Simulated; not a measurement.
# LaReN3 (R-3c): melt, quench and glass, part 2 of 4

Aim: pack the atoms of LaReN3 (R-3c) at random at 1.15 times the crystal's volume, melt them at 3300 K, quench, and relax to a glass.

DFT PBEsol, scalar-relativistic, plane waves, PAW.

### 7 Positions and forces

Positions (Å) and forces (eV/Å):

```xyz
15
Lattice="5.923 0.000 0.000 0.000 5.923 0.000 0.000 0.000 5.923" Properties=species:S:1:pos:R:3:forces:R:3 pbc="T T T" time_fs=68.0 T=4067 dE=4.8021
La    2.210    1.675    2.550    0.739   -0.616   -3.436
La    5.710    1.453    6.128    1.804    2.619   -0.453
La    0.451    4.580    3.959    0.261    0.151   -0.072
N     3.431    3.948    2.253    0.466   -1.319    0.146
N     3.454    2.296    0.064    0.202   -1.587    1.454
N     4.266    4.844    5.332    2.299    0.296   -0.992
N     6.457    3.575    1.176   -4.011    0.923    1.134
N     2.473   -0.461    3.615    1.688    1.758    2.242
N     1.807    6.044    0.460   -2.193   -0.759    1.477
N     1.551    2.795    4.596    1.586   -0.187   -1.393
N     4.637    1.988    3.740   -1.011    2.432    1.353
N     5.188    0.120    2.210    1.714    0.583   -0.137
Re    3.574    3.441    4.263   -3.308   -3.437    1.837
Re    4.727    4.646    1.258    1.663   -2.949    1.090
Re    3.155    0.509    5.433   -1.899    2.091   -4.249
15
Lattice="5.923 0.000 0.000 0.000 5.923 0.000 0.000 0.000 5.923" Properties=species:S:1:pos:R:3:forces:R:3 pbc="T T T" time_fs=138.0 T=2817 dE=5.9614
La    2.255    1.751    2.425    1.178    0.797   -0.963
La    5.812    1.644    6.042    0.753   -2.735   -2.462
La    0.632    4.965    3.874   -0.266   -2.297   -0.444
N     3.354    3.935    2.335    1.570   -0.355   -0.367
N     3.119    2.139    0.187    2.395   -0.253   -1.140
N     5.195    3.899    5.411   -1.647    1.867   -2.731
N     6.114    3.176    1.438    1.692    1.965    4.120
N     2.630   -0.202    3.702    2.197   -0.906    1.228
N     1.924    5.751    0.584    0.744    0.402   -1.697
N     1.577    2.917    4.441    0.857    0.961   -0.207
N     4.301    1.693    3.683   -0.399    2.355    3.188
N     5.143    0.012    2.136    2.270    0.642   -1.224
Re    3.623    3.435    4.634   -2.990   -5.461   -2.502
Re    4.824    4.432    1.238   -4.792    0.519    3.943
Re    3.213    0.308    5.362   -3.561    2.499    1.258
15
Lattice="5.923 0.000 0.000 0.000 5.923 0.000 0.000 0.000 5.923" Properties=species:S:1:pos:R:3:forces:R:3 pbc="T T T" time_fs=206.0 T=3863 dE=6.8882
La    2.452    1.526    2.500    0.473    0.522    0.303
La    6.001    1.890    6.154   -2.242    2.761    0.543
La    0.856    5.049    3.788   -2.429   -2.042   -0.299
N     3.346    3.940    2.774    0.024    0.464   -1.782
N     3.418    1.711    0.435    2.156    3.873    1.443
N     5.001    4.331    5.475    0.441    0.655    1.353
N     6.054    3.301    2.439   -2.139   -0.754   -3.009
N     3.088   -0.617    3.638   -0.565   -1.505   -1.439
N     1.311    6.225   -0.115    4.184   -1.981   -1.272
N     1.913    2.996    4.287   -1.506   -0.765    3.244
N     4.351    1.235    3.924   -1.147    2.381    2.548
N     5.519   -0.100    1.819    0.677    3.140    1.101
Re    3.694    3.532    4.538   -1.574   -3.365   -0.042
Re    4.508    4.569    1.458    3.356   -1.763   -3.494
Re    3.167    0.318    5.361    0.291   -1.620    0.803
15
Lattice="5.923 0.000 0.000 0.000 5.923 0.000 0.000 0.000 5.923" Properties=species:S:1:pos:R:3:forces:R:3 pbc="T T T" time_fs=274.0 T=3238 dE=5.3554
La    2.811    1.567    2.073   -0.684    0.392    1.038
La    6.185    1.999    6.128   -1.566    0.755   -0.112
La    0.514    5.235    3.746    0.505   -1.895   -0.554
N     3.008    4.120    1.867   -3.397   -0.439    3.279
N     3.705    2.214    0.116   -0.136   -1.282   -0.497
N     5.092    4.105    5.457    1.246   -0.564   -2.930
N     6.062    3.291    2.048   -1.738    2.777   -0.327
N     3.004   -0.949    3.063    0.603   -0.031    0.203
N     1.774    5.933   -0.105    0.760    1.617   -0.551
N     1.680    3.263    4.606    2.669   -0.026   -0.480
N     4.308    1.898    3.745   -0.647   -0.360    1.773
N     4.800    0.488    1.766    1.939   -2.997   -1.416
Re    3.599    3.555    4.329   -3.794   -1.351    1.279
Re    4.505    4.663    1.149    4.961    2.464    0.437
Re    3.386    0.514    5.232   -0.722    0.938   -1.142
15
Lattice="5.923 0.000 0.000 0.000 5.923 0.000 0.000 0.000 5.923" Properties=species:S:1:pos:R:3:forces:R:3 pbc="T T T" time_fs=342.0 T=2979 dE=8.3649
La    2.710    1.427    2.402   -0.353   -0.704   -1.440
La    6.558    2.312    6.137    3.930   -6.426   -3.260
La    0.295    5.174    3.731    1.875   -0.658   -3.679
N     3.199    4.306    2.402   -0.095    0.818   -1.935
N     3.236    2.145    0.346    1.608    0.850   -0.597
N     5.348    3.645    5.229    1.659    4.098    3.685
N     6.164    3.556    1.650   -2.312    2.488    4.471
N     4.014   -0.878    3.343   -0.659    4.119   -3.313
N     1.582    6.293   -0.866    1.659    1.281    0.770
N     2.178    4.034    4.601   -6.784   -1.180    2.707
N     4.452    2.021    3.911    2.097   -5.928   -2.150
N     5.344    0.007    1.203    0.980    4.361    0.091
Re    3.773    3.616    4.361   -3.716   -1.318    0.511
Re    4.659    4.426    0.934    0.202   -0.451    1.013
Re    3.324    0.754    4.992   -0.092   -1.350    3.125
15
Lattice="5.923 0.000 0.000 0.000 5.923 0.000 0.000 0.000 5.923" Properties=species:S:1:pos:R:3:forces:R:3 pbc="T T T" time_fs=412.0 T=3704 dE=5.9726
La    2.851    1.436    2.432    0.888   -3.158    1.188
La    6.703    2.109    6.225   -2.168    3.510    0.032
La    0.336    5.423    3.568   -0.373   -0.751    0.277
N     2.980    3.391    1.549    1.059    1.718   -2.048
N     3.444    2.455    0.326    0.513    0.616    0.310
N     5.480    3.976    5.465   -1.304   -0.767   -1.978
N     6.034    3.710    1.922    0.388   -0.424    2.259
N     3.509   -0.636    3.641    1.939   -1.703   -1.541
N     1.603    6.334   -0.596    1.667   -2.156   -1.157
N     2.001    3.385    4.542    2.265   -0.752   -0.407
N     4.730    1.426    3.824   -0.203    1.736    1.378
N     4.954    0.249    1.257   -0.878   -0.959    0.378
Re    3.875    3.502    4.449   -5.853    1.268    0.607
Re    4.624    4.363    1.149    0.118    2.029   -1.430
Re    3.348    0.713    5.217    1.943   -0.206    2.132
15
Lattice="5.923 0.000 0.000 0.000 5.923 0.000 0.000 0.000 5.923" Properties=species:S:1:pos:R:3:forces:R:3 pbc="T T T" time_fs=480.0 T=3593 dE=4.7508
La    3.238    1.229    2.655   -1.358    2.228   -4.057
La    6.549    2.519    6.025    1.085   -2.139    0.661
La    0.373    5.399    3.512    0.797    0.901    1.758
N     2.820    3.100    1.027    2.568    0.640    0.372
N     3.813    2.430    0.241   -0.383    2.121    0.792
N     5.524    4.339    5.430   -0.103    0.440   -1.421
N     5.546    3.482    2.295   -0.575    1.542   -0.783
N     3.656   -0.600    3.913   -0.761    0.664   -0.533
N     1.851    6.168    0.284    3.485    1.080   -2.171
N     2.034    2.818    4.196    3.102    0.717   -0.328
N     4.901    1.559    3.892    0.989    1.442    3.317
N     5.284    0.356    0.920   -2.394    0.021    2.251
Re    3.812    3.585    4.505   -2.681   -5.577   -0.131
Re    4.572    4.537    1.167   -1.748   -2.246   -2.728
Re    3.552    0.465    5.516   -2.022   -1.834    3.002
```

### 8 The quench, with velocities drawn anew

Input file input.yaml:

```yaml
crystal:
  lattice:
    - [5.9229582417, 0.0, 0.0]
    - [0.0, 5.9229582417, 0.0]
    - [0.0, 0.0, 5.9229582417]
  atoms:
    - { symbol: La, position: [0.5467677277, 0.2074297689, 0.4482439007] }
    - { symbol: La, position: [0.1056651141, 0.4253147095, 0.0172082215] }
    - { symbol: La, position: [0.062945585, 0.9115013231, 0.5929994537] }
    - { symbol: "N", position: [0.4760751667, 0.5234426717, 0.1734606965] }
    - { symbol: "N", position: [0.6437276618, 0.4102294678, 0.0406250764] }
    - { symbol: "N", position: [0.9325751083, 0.7325676387, 0.9168332015] }
    - { symbol: "N", position: [0.9363141802, 0.5879199231, 0.3875173637] }
    - { symbol: "N", position: [0.6171756698, 0.8986361361, 0.6606687019] }
    - { symbol: "N", position: [0.3125740074, 0.041383671, 0.0479509388] }
    - { symbol: "N", position: [0.3433939782, 0.4757340086, 0.7084263901] }
    - { symbol: "N", position: [0.8274091189, 0.2632571783, 0.6570834779] }
    - { symbol: "N", position: [0.8921471696, 0.06007842, 0.1552781265] }
    - { symbol: Re, position: [0.643545204, 0.6052780998, 0.7605605898] }
    - { symbol: Re, position: [0.7719107618, 0.7660363683, 0.196984799] }
    - { symbol: Re, position: [0.599727654, 0.0784284146, 0.9313627338] }
basis:
  ecutwfc: 420
kpoints:
  mp_grid: { grid: [1, 1, 1] }
hamiltonian:
  xc: pbesol
scf:
  occupations: { method: gaussian, width: 0.1 }
  convergence: { dr2_threshold: 1.0e-06 }
output:
  forces: true
  stress: true
  eigenvalues: true
md:
  timestep: 2.0
  n_steps: 240
  ensemble: nvt_langevin
  friction: 0.04
  temperature: 3300
  initial_velocities: maxwell_boltzmann
  seed: 613678
  temperature_schedule: [{ n_steps: 240, end_temperature: 300 }]
```

Launch:

```
$ dft run input.yaml --threads 8 --pin off --max-ram 14336MiB --backend cpu --events-out ev --progress --plain --runs-dir out
```

The log of the run, shortened:

```text
Warning: md: disabling space-group detection — thermal motion breaks the input geometry's symmetry, so no spatial operation reduces the k-mesh or symmetrises the density; time reversal is kept, so that k and −k are solved as one point where they differ and the mesh holds both, and exact [...]
Warning: scf.convergence.dr2_threshold = 1e-6 eV is looser than this run's default, which is 1e-7 eV or tighter. The error in the forces grows as the threshold's square root, so leave the key out unless less accurate forces are enough
Warning: output.stress: scf.convergence.dr2_threshold = 1e-6 eV is looser than the 1.5e-9 eV advised for a printed stress (1e-10 eV for each atom of the cell: 15). What an SCF threshold leaves in a stress goes as its square root, and in the free energy as the threshold itself, and one [...]
Warning: RAYON_NUM_THREADS=8 ignored (pool sized by the plan → 8); use --threads N
[...]
md step     0: t =     0.00 fs  T =  3080.0 K (target 3300.0 K)  F+E_penalty+E_count = -54102.07890292 eV  E_kin = 5.971812 eV  P_inst = 8.8668 GPa  (14 SCF iters)
[...]
md step     7: t =    14.00 fs  T =  2672.2 K (target 3218.8 K)  F+E_penalty+E_count = -54100.81806311 eV  E_kin = 5.181195 eV  P_inst = 19.0691 GPa  (10 SCF iters)
[...]
md step    14: t =    28.00 fs  T =  3411.8 K (target 3131.2 K)  F+E_penalty+E_count = -54101.39712400 eV  E_kin = 6.615058 eV  P_inst = 15.4859 GPa  (11 SCF iters)
[...]
md step    21: t =    42.00 fs  T =  4389.2 K (target 3043.8 K)  F+E_penalty+E_count = -54101.13182633 eV  E_kin = 8.510237 eV  P_inst = 9.0801 GPa  (9 SCF iters)
[...]
md step    27: t =    54.00 fs  T =  2904.9 K (target 2968.8 K)  F+E_penalty+E_count = -54099.70290714 eV  E_kin = 5.632363 eV  P_inst = 22.7022 GPa  (10 SCF iters)
md step    28: t =    56.00 fs  T =  2759.0 K (target 2956.2 K)  F+E_penalty+E_count = -54099.36019887 eV  E_kin = 5.349505 eV  P_inst = 24.8989 GPa  (9 SCF iters)
```

### 9 The log goes on: quench, thermostat set-point from 3300 to 300 K

The log, continued, shortened:

```text
md step    29: t =    58.00 fs  T =  2648.9 K (target 2943.8 K)  F+E_penalty+E_count = -54099.35847298 eV  E_kin = 5.135946 eV  P_inst = 26.2937 GPa  (8 SCF iters)
[...]
md step    59: t =   118.00 fs  T =  2853.5 K (target 2568.8 K)  F+E_penalty+E_count = -54102.52428943 eV  E_kin = 5.532592 eV  P_inst = 9.5764 GPa  (9 SCF iters)
[...]
md step   119: t =   238.00 fs  T =  2054.5 K (target 1818.8 K)  F+E_penalty+E_count = -54105.06129248 eV  E_kin = 3.983497 eV  P_inst = 8.4729 GPa  (9 SCF iters)
[...]
md step   148: t =   296.00 fs  T =  1249.6 K (target 1456.2 K)  F+E_penalty+E_count = -54106.29418518 eV  E_kin = 2.422935 eV  P_inst = 8.1952 GPa  (8 SCF iters)
md step   149: t =   298.00 fs  T =  1135.2 K (target 1443.8 K)  F+E_penalty+E_count = -54106.26263980 eV  E_kin = 2.201062 eV  P_inst = 8.6031 GPa  (8 SCF iters)
```

### 10 The log goes on: quench, thermostat set-point from 3300 to 300 K

The log, continued, shortened:

```text
md step   150: t =   300.00 fs  T =  1048.5 K (target 1431.2 K)  F+E_penalty+E_count = -54106.25989338 eV  E_kin = 2.032901 eV  P_inst = 9.2174 GPa  (12 SCF iters)
[...]
md step   172: t =   344.00 fs  T =   940.4 K (target 1156.2 K)  F+E_penalty+E_count = -54105.66897222 eV  E_kin = 1.823435 eV  P_inst = 5.0582 GPa  (5 SCF iters)
[...]
  atom   7  N     -0.97565479     0.65438177     1.17341292
  atom   8  N      1.15828074     0.54554423    -0.07996198
[...]
--- Stress (GPa, compression-positive) ---
       -2.814423       3.558935      -2.356920
        3.558934       3.076691       1.855368
       -2.356921       1.855365       7.828115
  P = ⅓ Tr σ = 2.6968 GPa (26.968 kbar)
--- Band table (eV) ---
[...]
--- MD trajectory: 240 steps, t = 0.0 → 480.0 fs ---
  final state: T = 400.2 K   F+E_penalty+E_count = -54107.65063096 eV   E_kin = 0.775869 eV
```

Run time: 2.6 min. Hardware: 8 threads of Arm Neoverse V1, shared host; peak memory 0.42 GiB.

### 11 Frames and traces

One step in 10; energies are changes from step 0; msd is the mean square displacement from the start, the centre of mass held:

```tsv
time (fs)	T (K)	potential energy change (meV/atom)	pressure (GPa)	msd N (Å²)	msd Re (Å²)	msd La (Å²)
0.0	3080	0.0	8.9	0.000	0.000	0.000
20.0	2511	66.7	18.5	0.159	0.003	0.006
40.0	3934	71.7	7.1	0.423	0.010	0.030
60.0	3267	155.4	26.9	0.654	0.025	0.086
80.0	2262	182.8	18.2	0.662	0.049	0.115
100.0	4045	-19.4	14.6	0.396	0.069	0.060
120.0	2463	-29.0	10.6	0.268	0.086	0.051
140.0	2698	23.6	18.6	0.342	0.092	0.072
160.0	3374	-44.2	24.0	0.433	0.111	0.071
180.0	2474	-110.9	14.9	0.448	0.131	0.067
200.0	1910	-136.9	13.1	0.410	0.146	0.075
220.0	1774	-178.7	16.2	0.422	0.146	0.099
240.0	1838	-189.6	8.1	0.470	0.180	0.094
260.0	2100	-225.2	11.2	0.414	0.215	0.069
280.0	1135	-296.4	8.2	0.451	0.189	0.043
300.0	1048	-278.7	9.2	0.558	0.198	0.036
320.0	1293	-264.4	7.9	0.578	0.250	0.049
340.0	1141	-223.4	4.9	0.513	0.286	0.072
360.0	819	-255.4	2.8	0.540	0.310	0.075
380.0	1100	-280.1	3.7	0.497	0.273	0.080
400.0	1236	-290.3	4.1	0.413	0.231	0.098
420.0	822	-340.0	4.9	0.379	0.203	0.087
440.0	660	-327.6	1.7	0.441	0.194	0.075
460.0	695	-367.5	3.6	0.426	0.175	0.079
480.0	400	-371.4	3.1	0.422	0.163	0.077
```

time (fs), T (K) and a bar:
```
      0.0       3080 ####################
     20.0       2511 ################
     42.0       4389 ##############################
     62.0       4130 ############################
     84.0       3494 #######################
    104.0       3588 ########################
    126.0       2775 ##################
    146.0       2172 #############
    166.0       3341 ######################
    188.0       2852 ##################
    208.0       2124 #############
    230.0       2115 #############
    250.0       1805 ###########
    272.0       1674 ##########
    292.0       1356 #######
    314.0       1547 #########
    334.0       1025 #####
    354.0        783 ###
    376.0       1087 #####
    396.0       1144 ######
    418.0        883 ####
    438.0        664 ##
    460.0        695 ##
    480.0        400
```

Bonds that form or break, judged by distance (formed within 1.15 times the sum of covalent radii and held on average over 12 fs, broken when stretched by half; pairs already stretched at the start don't count as bonds):

```tsv
time (fs)	bond	event
140.0	N4–N5	breaks
```

Pair distribution over the second half of the run:

```tsv
r (Å)	g N–N	g La–N	g N–Re
0.68	0.00	0.00	0.00
0.84	0.00	0.00	0.00
1.00	0.00	0.00	0.00
1.16	0.00	0.00	0.00
1.32	0.00	0.00	0.00
1.48	0.00	0.00	0.00
1.64	0.00	0.00	0.51
1.80	0.00	0.00	3.51
1.96	0.00	0.01	5.75
2.12	0.04	0.44	4.70
2.28	0.45	2.07	1.35
2.44	1.46	2.65	0.28
2.60	2.18	2.60	0.07
2.76	1.99	1.91	0.10
2.92	1.70	1.74	0.19
```

First peaks of g(r) that rise above 1 (not always the tallest), and, where a minimum follows, the mean number of second-named atoms round a first-named one up to the next minimum:

```tsv
pair	peak (Å)	height	minimum (Å)	neighbours
N–N	2.60	2.2	-	-
La–N	2.52	2.8	-	-
N–Re	2.04	5.9	2.68	1.9
```

### 12 Positions and forces

Extended XYZ, with forces in eV/Å:

```xyz
15
Lattice="5.923 0.000 0.000 0.000 5.923 0.000 0.000 0.000 5.923" Properties=species:S:1:pos:R:3:forces:R:3 pbc="T T T" time_fs=68.0 T=3795 dE=1.0944
La    3.411    1.202    2.554   -3.395    2.723    0.602
La    0.960    2.207    0.088   -2.320    4.028    0.039
La    0.277    5.523    3.403    2.526   -0.750    1.090
N     2.659    3.707    2.031    0.531   -0.462   -1.375
N     3.172    2.841    1.000   -1.417    1.430   -0.237
N     5.411    4.409    5.365   -1.821   -0.619    2.013
N     5.370    3.807    2.309   -0.069   -2.210    1.657
N     3.913    5.406    3.726    0.087    0.035    0.512
N     1.836    0.345   -0.624   -1.079   -0.626   -0.033
N     1.906    3.270    3.777    1.254    0.142    3.302
N     4.417    2.002    4.904    1.638   -1.130   -1.237
N     5.001    0.382    1.508    2.051    0.612   -3.734
Re    3.743    3.572    4.283   -3.029    0.852   -1.127
Re    4.262    4.525    1.151    2.982   -1.553   -3.256
Re    3.562    0.449    5.453    2.060   -2.473    1.785
15
Lattice="5.923 0.000 0.000 0.000 5.923 0.000 0.000 0.000 5.923" Properties=species:S:1:pos:R:3:forces:R:3 pbc="T T T" time_fs=138.0 T=2995 dE=-0.0025
La    3.527    1.504    2.506   -1.730   -0.878   -1.917
La    0.807    2.508    0.124    1.770   -0.926    0.457
La    0.256    5.522    3.331    1.809   -0.795    1.914
N     2.647    3.472    1.323    1.021    1.618    0.299
N     3.935    2.303    0.202    0.306    3.044    2.352
N     5.461    4.077    5.427   -0.230    2.345   -0.632
N     5.158    3.461    2.400    1.584   -0.938    2.342
N     3.942    5.337    3.653   -0.461    0.674    3.072
N     1.962    0.669   -0.272    1.660   -2.110   -0.996
N     2.042    3.926    4.309    0.158   -2.461   -0.014
N     4.831    1.684    4.341    2.169    0.636   -2.358
N     5.199    0.231    1.401   -1.654   -0.993   -2.616
Re    3.762    3.462    4.508   -0.934    3.351   -3.589
Re    4.399    4.199    0.974   -4.250    3.954    0.350
Re    3.762    0.625    5.517   -1.219   -6.520    1.338
15
Lattice="5.923 0.000 0.000 0.000 5.923 0.000 0.000 0.000 5.923" Properties=species:S:1:pos:R:3:forces:R:3 pbc="T T T" time_fs=206.0 T=2116 dE=-2.7413
La    3.463    1.641    2.392   -0.355   -2.083    0.002
La    0.843    2.514    0.214    0.174    1.284   -0.562
La    0.415    5.679    3.536    0.233   -1.198   -0.111
N     2.455    4.604    1.167    1.127   -0.757    0.736
N     3.807    2.595    0.320    0.398   -0.785   -1.058
N     5.480    4.174    5.354   -0.737    1.727    0.843
N     4.943    3.632    2.732    0.392    2.188   -2.951
N     3.574    5.869    3.868    1.117   -1.594    1.354
N     2.119    0.598    0.191   -3.333   -0.438    0.379
N     2.222    3.149    4.087   -0.834    0.523   -0.049
N     5.403    1.694    4.164   -2.034    0.713    0.471
N     5.202    0.241    1.166   -1.484    0.289    0.445
Re    3.972    3.444    4.259    1.886    0.074    4.325
Re    4.244    4.373    1.069   -0.929    2.096   -2.301
Re    3.733    0.778    5.611    4.380   -2.040   -1.523
15
Lattice="5.923 0.000 0.000 0.000 5.923 0.000 0.000 0.000 5.923" Properties=species:S:1:pos:R:3:forces:R:3 pbc="T T T" time_fs=274.0 T=1604 dE=-4.0012
La    3.313    1.544    2.290   -0.409    1.108   -0.227
La    0.765    2.589    0.130    0.403    0.834   -0.717
La    0.330    5.682    3.377    1.271   -0.256   -1.107
N     2.183    4.389    1.177    3.101   -0.006    0.495
N     4.524    2.614    0.185   -4.243    0.597    0.669
N     5.504    4.657    5.177   -1.741    1.385    1.646
N     4.813    3.837    2.638   -0.669    0.548   -1.534
N     3.464    5.669    3.791    0.316   -0.436   -0.178
N     2.284    0.783    0.144    0.973    0.683   -0.587
N     2.262    3.213    4.151   -1.359   -0.539   -0.001
N     5.058    1.894    4.070    0.835   -1.588   -0.916
N     4.979    0.330    1.080    0.956    0.283    1.356
Re    3.968    3.518    4.313    2.820    1.342    0.837
Re    4.019    4.548    1.030   -0.627   -3.668   -1.465
Re    3.953    0.702    5.353   -1.627   -0.285    1.728
15
Lattice="5.923 0.000 0.000 0.000 5.923 0.000 0.000 0.000 5.923" Properties=species:S:1:pos:R:3:forces:R:3 pbc="T T T" time_fs=342.0 T=1078 dE=-3.4712
La    3.151    1.308    2.191   -1.635    2.130    1.263
La    0.507    2.547    0.183    1.382    1.053   -0.747
La    0.503    5.652    3.297   -0.365   -0.512    0.574
N     2.166    4.695    1.103   -0.561   -1.026    0.880
N     4.105    2.652    0.248   -0.794   -0.980   -0.235
N     5.136    4.714    5.478   -0.092    1.140   -2.196
N     4.959    3.847    2.547   -0.270   -0.777    0.964
N     3.414    5.553    3.995   -0.843   -0.127   -0.025
N     1.955    0.803    0.058    1.914    1.047   -0.929
N     2.263    3.138    3.937    0.319   -0.342    0.162
N     4.853    1.695    3.920    2.857   -0.293    1.336
N     4.940    0.240    1.384    0.473    0.544   -0.403
Re    4.014    3.457    4.149   -2.523    1.688    1.578
Re    3.915    4.469    1.105    2.410   -1.051   -2.252
Re    4.011    0.774    5.429   -2.271   -2.494    0.030
15
Lattice="5.923 0.000 0.000 0.000 5.923 0.000 0.000 0.000 5.923" Properties=species:S:1:pos:R:3:forces:R:3 pbc="T T T" time_fs=412.0 T=813 dE=-4.5257
La    3.027    1.419    2.169    0.867    0.593   -0.083
La    0.349    2.524    0.156    2.340    0.537   -0.075
La    0.452    5.506    3.493    0.599    0.176   -0.437
N     2.237    4.271    1.097   -0.587    0.278    0.678
N     4.061    2.648    0.028    0.175   -0.663   -0.609
N     5.198    4.671    5.194    0.073    0.653    1.815
N     4.986    3.575    2.443   -0.334    0.805   -0.826
N     3.584    5.403    3.731   -1.305    0.246   -1.777
N     2.314    0.815   -0.102   -4.098    0.114    0.400
N     2.197    2.907    4.057    1.290    0.861   -0.384
N     5.184    1.629    4.028   -0.300   -0.181    0.070
N     4.865    0.512    1.039    0.061   -1.602    1.671
Re    3.965    3.541    4.067   -2.594   -2.700    1.366
Re    3.975    4.418    0.975    1.152    0.446   -1.464
Re    3.930    0.639    5.287    2.660    0.435   -0.345
15
Lattice="5.923 0.000 0.000 0.000 5.923 0.000 0.000 0.000 5.923" Properties=species:S:1:pos:R:3:forces:R:3 pbc="T T T" time_fs=480.0 T=400 dE=-5.5717
La    3.066    1.473    2.160   -0.165    0.378    0.647
La    0.464    2.666    0.011    0.108    0.020   -0.361
La    0.438    5.491    3.584    1.939    0.538   -1.071
N     2.239    4.447    1.075   -0.679    0.033   -0.218
N     3.953    2.603    0.012    0.548   -0.128   -0.022
N     5.061    4.726    5.258    0.550    1.665   -1.785
N     4.908    3.687    2.365   -0.976    0.654    1.173
N     3.222    5.445    3.623    1.158    0.546   -0.080
N     2.028    0.837   -0.573    0.342    0.124    0.544
N     2.030    3.207    4.043   -0.429   -0.773   -0.151
N     4.977    1.750    3.949   -0.168   -0.896    0.213
N     4.729    0.354    1.179    0.143    0.536   -0.026
Re    3.774    3.631    4.110   -0.464   -2.002   -0.192
Re    3.986    4.482    0.918   -0.941   -0.904    1.667
Re    3.855    0.711    5.261   -0.966    0.211   -0.339
```

(Continued in part 3 of 4.)
